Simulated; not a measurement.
LiRh:

```
CELL_PARAMETERS angstrom
2.65230 0.00000 0.00000
-1.32615 2.29696 0.00000
0.00000 0.00000 4.32660
ATOMIC_POSITIONS crystal
Rh 0.66667 0.33333 0.00000
Li 0.00000 0.00000 0.50000
```

The cell comes from a database or a generator and needn't be the stable form of this composition.

* Program: an electronic-structure code
* Task: relaxation of cell and atoms
* Functional: PBEsol
* Dispersion: D3(BJ)
* Potentials or basis: built-in PAW
* Cutoff: 420 eV (not typed: the program's choice for these potentials)
* k mesh: 11 × 11 × 6
* Occupations: fermi-dirac, width 0.05 eV
* Spin: no spin polarisation

At the start: volume 13.18 Å³/atom.

How do energy, volume and symmetry change on relaxing?

It ends after 5 steps and the volume is 12.36 Å³/atom (-6.2 %); space group P-6m2 (No. 187, to 0.05 Å).

The path:
| step | energy change (eV) | largest force (eV/Å) | volume (Å³) |
| --- | --- | --- | --- |
| 1 | 0.0000 | 0.0000 | 26.36 |
| 2 | -0.0323 | 0.0000 | 24.24 |
| 3 | -0.0407 | 0.0000 | 24.79 |
| 4 | -0.0409 | 0.0000 | 24.72 |
| 5 | -0.0403 | 0.0000 | 24.72 |

Final structure:
```
CELL_PARAMETERS angstrom
2.60176 0.00000 0.00000
-1.30088 2.25319 0.00000
0.00000 0.00000 4.21751
ATOMIC_POSITIONS crystal
Rh 0.66667 0.33333 0.00000
Li 0.00000 0.00000 0.50000
```

Caveat: the plane-wave basis is chosen anew once the cell has moved, so the energies of steps on either side of that aren't comparable; the PAW data sets come from PBE, with cores solved anew for the run's functional, which leaves a small shift of forces and pressure.

The PBEsol+D3(BJ) cell relaxation behind this (2 atoms in its input) needed 10 s on 2 threads of Intel Xeon at 2.5 GHz (Skylake/Cascade Lake), with a peak memory of 0.35 GiB. Launch command: `dft run input.yaml --threads 2 --pin off --max-ram 5632MiB --backend cpu --events-out ev --progress --plain --runs-dir out`. The host was shared with other jobs. The program was a development build.
